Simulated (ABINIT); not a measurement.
# TiTeS (P3m1) in ABINIT: equation of state

How stiff is TiTeS in PBEsol, and what volume does it want? The cell is scaled to several volumes.

All numbers are computed with ABINIT 10.8.3 (patched build); they aren't measurements. Logs are shortened: lines on timing, memory, paths and dates and some standing lists are left out, and cuts for length are marked. The log counts tension as positive stress, the text compression.

**1. The structure**

It takes space group P3m1 (No. 156, trigonal). Conventional cell: a = 3.604 Å, b = 3.604 Å, c = 6.526 Å, α = 90.00°, β = 90.00°, γ = 120.00°. Te (site symmetry 3m) has 3 Ti at 2.80 Å as nearest neighbours. Around Ti (site symmetry 3m) lie 3 S at 2.41 Å. S (site symmetry 3m) has 3 Ti at 2.41 Å as nearest neighbours.

The cell comes from a database or a generator and needn't be the stable form of this composition.

**2. Equation of state, PBEsol**

run.abi

```
# Datasets: one volume each
ndtset 7
getwfk -1
scalecart1 3*0.9795861087
scalecart2 3*0.9864848297
scalecart3 3*0.9932883884
scalecart4 3*1.0000000000
scalecart5 3*1.0066227096
scalecart6 3*1.0131594038
scalecart7 3*1.0196128224

# Pseudopotentials
pp_dirpath "./"
pseudos "Te.upf, Ti.upf, S.upf"

# Structure
acell 3*1.0 Angstrom
rprim
     3.6035012298     0.0000000000     0.0000000000
    -1.8017506149     3.1207236076     0.0000000000
     0.0000000000     0.0000000000     6.5255863808
ntypat 3
znucl 52 22 16
natom 3
typat 1 2 3
xred
     0.0000000000     0.0000000000     0.7470097000
     0.3333333333     0.6666666667     0.0332652300
     0.6666666667     0.3333333333     0.2197240700

# Plane-wave basis
ecut 42.0

# k points
kptopt 1
ngkpt 9 9 4
nshiftk 1
shiftk 0.0 0.0 0.0

# Exchange and correlation
ixc -116133

# Bands and occupations
nband 21
occopt 3
tsmear 0.00183747

# SCF cycle
nstep 100
tolvrs 1.0e-10

# Output
iomode 3
prtwf 1
prtden 0
prteig 0
prtebands 0
```

Potentials or basis: PseudoDojo NC SR PBEsol v0.4.1 standard.

Started as:

```bash
> abinit run.abi > log 2>&1
```

run.abo:

```text
.Version 10.8.3 of ABINIT
 DATASET    1 : space group P3 m 1 (#156); Bravais hP (primitive hexag.)
================================================================================
 Values of the parameters that define the memory need for DATASET  1.
     intxc =       0    ionmov =       0      iscf =       7    lmnmax =       6
     lnmax =       6     mgfft =      72  mpssoang =       3    mqgrid =    3525
     natom =       3  nloc_mem =       1    nspden =       1   nspinor =       1
    nsppol =       1      nsym =       6    n1xccc =    2501    ntypat =       3
    occopt =       3   xclevel =       2
       mpw =        6072          nfft =      115200          nkpt =          43
================================================================================
================================================================================
[... 61 lines left out ...]
 DATASET    7 : space group P3 m 1 (#156); Bravais hP (primitive hexag.)
================================================================================
 Values of the parameters that define the memory need for DATASET  7.
     intxc =       0    ionmov =       0      iscf =       7    lmnmax =       6
     lnmax =       6     mgfft =      75  mpssoang =       3    mqgrid =    3669
     natom =       3  nloc_mem =       1    nspden =       1   nspinor =       1
    nsppol =       1      nsym =       6    n1xccc =    2501    ntypat =       3
    occopt =       3   xclevel =       2
       mpw =        6867          nfft =      151875          nkpt =          43
================================================================================
================================================================================

--------------------------------------------------------------------------------
------------- Echo of variables that govern the present computation ------------
--------------------------------------------------------------------------------
 -outvars: echo values of preprocessed input variables --------
            acell      1.8897261259E+00  1.8897261259E+00  1.8897261259E+00 Bohr
              amu      1.27600000E+02  4.78800000E+01  3.20660000E+01
             ecut      4.20000000E+01 Hartree
           getwfk          -1
              ixc     -116133
           jdtset        1    2    3    4    5    6    7
         kptrlatt        9    0    0      0    9    0      0    0    4
          kptrlen1     4.83193429E+01
          kptrlen2     4.86596312E+01
          kptrlen3     4.89952254E+01
          kptrlen4     4.93262843E+01
          kptrlen5     4.96529579E+01
          kptrlen6     4.99753888E+01
          kptrlen7     5.02937119E+01
            natom           3
            nband          21
           ndtset           7
            ngfft1         40      40      72
            ngfft2         40      40      72
            ngfft3         40      40      72
            ngfft4         40      40      72
            ngfft5         40      40      75
            ngfft6         45      45      75
            ngfft7         45      45      75
             nkpt          43
            nstep         100
             nsym           6
           ntypat           3
           occopt           3
           prtden           0
        prtebands           0
           prteig           0
            rprim1     3.5299397474E+00  0.0000000000E+00  0.0000000000E+00
                      -1.7649698737E+00  3.0570174951E+00  0.0000000000E+00
                       0.0000000000E+00  0.0000000000E+00  6.3923737698E+00
            rprim2     3.5547992970E+00  0.0000000000E+00  0.0000000000E+00
                      -1.7773996485E+00  3.0785464966E+00  0.0000000000E+00
                       0.0000000000E+00  0.0000000000E+00  6.4373919696E+00
            rprim3     3.5793159291E+00  0.0000000000E+00  0.0000000000E+00
                      -1.7896579646E+00  3.0997785228E+00  0.0000000000E+00
                       0.0000000000E+00  0.0000000000E+00  6.4817891795E+00
            rprim4     3.6035012298E+00  0.0000000000E+00  0.0000000000E+00
                      -1.8017506149E+00  3.1207236076E+00  0.0000000000E+00
                       0.0000000000E+00  0.0000000000E+00  6.5255863808E+00
            rprim5     3.6273661720E+00  0.0000000000E+00  0.0000000000E+00
                      -1.8136830860E+00  3.1413912538E+00  0.0000000000E+00
                       0.0000000000E+00  0.0000000000E+00  6.5688034444E+00
            rprim6     3.6509211576E+00  0.0000000000E+00  0.0000000000E+00
                      -1.8254605788E+00  3.1617904697E+00  0.0000000000E+00
                       0.0000000000E+00  0.0000000000E+00  6.6114592070E+00
            rprim7     3.6741760594E+00  0.0000000000E+00  0.0000000000E+00
                      -1.8370880297E+00  3.1819298055E+00  0.0000000000E+00
                       0.0000000000E+00  0.0000000000E+00  6.6535715475E+00
          spgroup         156
           tolvrs      1.00000000E-10
           tsmear      1.83747000E-03 Hartree
            typat      1  2  3
           xangst1     0.0000000000E+00  0.0000000000E+00  4.7751652120E+00
                       9.1350919816E-17  2.0380116634E+00  2.1264378370E-01
                       1.7649698737E+00  1.0190058317E+00  1.4045583817E+00
           xangst2     0.0000000000E+00  0.0000000000E+00  4.8087942440E+00
                       1.2556962643E-17  2.0523643311E+00  2.1414132447E-01
                       1.7773996485E+00  1.0261821655E+00  1.4144499637E+00
           xangst3     0.0000000000E+00  0.0000000000E+00  4.8419593905E+00
                       9.6151357111E-17  2.0665190152E+00  2.1561820787E-01
                       1.7896579646E+00  1.0332595076E+00  1.4242050994E+00
           xangst4     0.0000000000E+00  0.0000000000E+00  4.8746763246E+00
                      -6.6678167243E-17  2.0804824051E+00  2.1707513184E-01
                       1.8017506149E+00  1.0402412025E+00  1.4338283987E+00
           xangst5     0.0000000000E+00  0.0000000000E+00  4.9069598903E+00
                      -6.7119757381E-17  2.0942608359E+00  2.1851275740E-01
                       1.8136830860E+00  1.0471304179E+00  1.4433242278E+00
           xangst6     0.0000000000E+00  0.0000000000E+00  4.9388241588E+00
                       2.4442208451E-17  2.1078603131E+00  2.1993171116E-01
[... 10 lines left out ...]
            xcart3     0.0000000000E+00  0.0000000000E+00  9.1499771608E+00
                       1.8169973157E-16  3.9051549728E+00  4.0745936063E-01
                       3.3819634121E+00  1.9525774864E+00  2.6913575850E+00
            xcart4     0.0000000000E+00  0.0000000000E+00  9.2118032060E+00
                      -1.2600347467E-16  3.9315419553E+00  4.1021254793E-01
                       3.4048152093E+00  1.9657709777E+00  2.7095429851E+00
            xcart5     0.0000000000E+00  0.0000000000E+00  9.2728103036E+00
                      -1.2683795909E-16  3.9575794160E+00  4.1292926651E-01
                       3.4273643117E+00  1.9787897080E+00  2.7274875015E+00
            xcart6     0.0000000000E+00  0.0000000000E+00  9.3330250441E+00
                       4.6189079885E-17  3.9832787035E+00  4.1561070049E-01
                       3.4496205476E+00  1.9916393517E+00  2.7451989554E+00
            xcart7     0.0000000000E+00  0.0000000000E+00  9.3924726663E+00
                      -9.7774890896E-17  4.0086505895E+00  4.1825797378E-01
                       3.4715932454E+00  2.0043252947E+00  2.7626847705E+00
             xred      0.0000000000E+00  0.0000000000E+00  7.4700970000E-01
                       3.3333333333E-01  6.6666666667E-01  3.3265230000E-02
                       6.6666666667E-01  3.3333333333E-01  2.1972407000E-01
            znucl       52.00000   22.00000   16.00000

================================================================================

 chkinp: Checking input parameters for consistency, jdtset=   1.

 chkinp: Checking input parameters for consistency, jdtset=   2.
[... 41 lines left out ...]
- pspini: atom type   3  psp file is ./S.upf
12 -116133 2 -1 1146                          pspcod,pspxc,lmax,lloc,mmax
     nproj     2     2     2

   2.05068974E+03                                ecore*ucvol(ha*bohr**3)
--------------------------------------------------------------------------------

================================================================================

--- !BeginCycle
iteration_state: {dtset: 1, }
solver: {iscf: 7, nstep: 100, nline: 4, wfoptalg: 0, }
tolerances: {tolvrs: 1.00E-10, }
...
[... 1210 lines left out ...]
-Cartesian components of stress tensor (GPa)         [Pressure= -6.0967E+00 GPa]
- sigma(1 1)=  6.72297562E+00  sigma(3 2)=  0.00000000E+00
- sigma(2 2)=  6.72297562E+00  sigma(3 1)=  0.00000000E+00
- sigma(3 3)=  4.84405118E+00  sigma(2 1)=  0.00000000E+00

== END DATASET(S) ==============================================================
================================================================================

 -outvars: echo values of variables after computation  --------
            acell      1.8897261259E+00  1.8897261259E+00  1.8897261259E+00 Bohr
           etotal1    -1.7511241349E+02
           etotal2    -1.7511284430E+02
           etotal3    -1.7511271097E+02
           etotal4    -1.7511207013E+02
           etotal5    -1.7511097267E+02
           etotal6    -1.7510946492E+02
           etotal7    -1.7510758814E+02
            fcart1     4.0365745314E-29  2.3305173923E-29 -1.1812461504E-02
                      -8.0731490628E-29 -4.6610347846E-29  3.1313446518E-03
                       4.0365745314E-29  2.3305173923E-29  8.6811168522E-03
            fcart2     1.0688922171E-28  6.1712520925E-29 -7.3210431565E-03
                      -5.3444610853E-29 -3.0856260463E-29  3.0807831146E-03
                      -5.3444610853E-29 -3.0856260463E-29  4.2402600418E-03
            fcart3     6.6348175479E-30 -1.1491841092E-29 -3.1521397115E-03
                      -1.3269635096E-29  2.2983682184E-29  3.0384581015E-03
                       6.6348175479E-30 -1.1491841092E-29  1.1368160992E-04
            fcart4    -9.0616449406E-30  1.5695229437E-29  7.1817180644E-04
[... 52 lines left out ...]
           xangst3     0.0000000000E+00  0.0000000000E+00  4.8419593905E+00
                       9.6151357111E-17  2.0665190152E+00  2.1561820787E-01
                       1.7896579646E+00  1.0332595076E+00  1.4242050994E+00
           xangst4     0.0000000000E+00  0.0000000000E+00  4.8746763246E+00
                      -6.6678167243E-17  2.0804824051E+00  2.1707513184E-01
                       1.8017506149E+00  1.0402412025E+00  1.4338283987E+00
           xangst5     0.0000000000E+00  0.0000000000E+00  4.9069598903E+00
                      -6.7119757381E-17  2.0942608359E+00  2.1851275740E-01
                       1.8136830860E+00  1.0471304179E+00  1.4433242278E+00
           xangst6     0.0000000000E+00  0.0000000000E+00  4.9388241588E+00
                       2.4442208451E-17  2.1078603131E+00  2.1993171116E-01
                       1.8254605788E+00  1.0539301566E+00  1.4526967256E+00
           xangst7     0.0000000000E+00  0.0000000000E+00  4.9702824857E+00
                      -5.1740244026E-17  2.1212865370E+00  2.2133258785E-01
                       1.8370880297E+00  1.0606432685E+00  1.4619498205E+00
             xred      0.0000000000E+00  0.0000000000E+00  7.4700970000E-01
                       3.3333333333E-01  6.6666666667E-01  3.3265230000E-02
                       6.6666666667E-01  3.3333333333E-01  2.1972407000E-01
 Calculation completed.
```

Wall time 34 min (1 thread of Arm Neoverse V2, shared host); peak memory 0.23 GiB.

Results:

- Equilibrium volume: 23.60 Å³/atom
- Bulk modulus at fixed shape and positions: 79 GPa
- Pressure derivative of the bulk modulus: 4.1

Energy against volume, from the lowest point:
```csv
volume (Å³/atom),energy (meV/atom)
22.994,3.91
23.483,0.00
23.972,1.21
24.461,7.02
24.950,16.98
25.440,30.65
25.929,47.68
```

Caveat: pressures at fixed basis lie under the slope of the energies; the cell was scaled at fixed shape and fractional positions, which overstates the stiffness of a crystal with free parameters, most of all of layers and chains; this functional lacks dispersion, which binds the layers, so the pressure and a relaxed spacing across them are unreliable. The run has no spin-orbit coupling, so splittings on Te are missing.
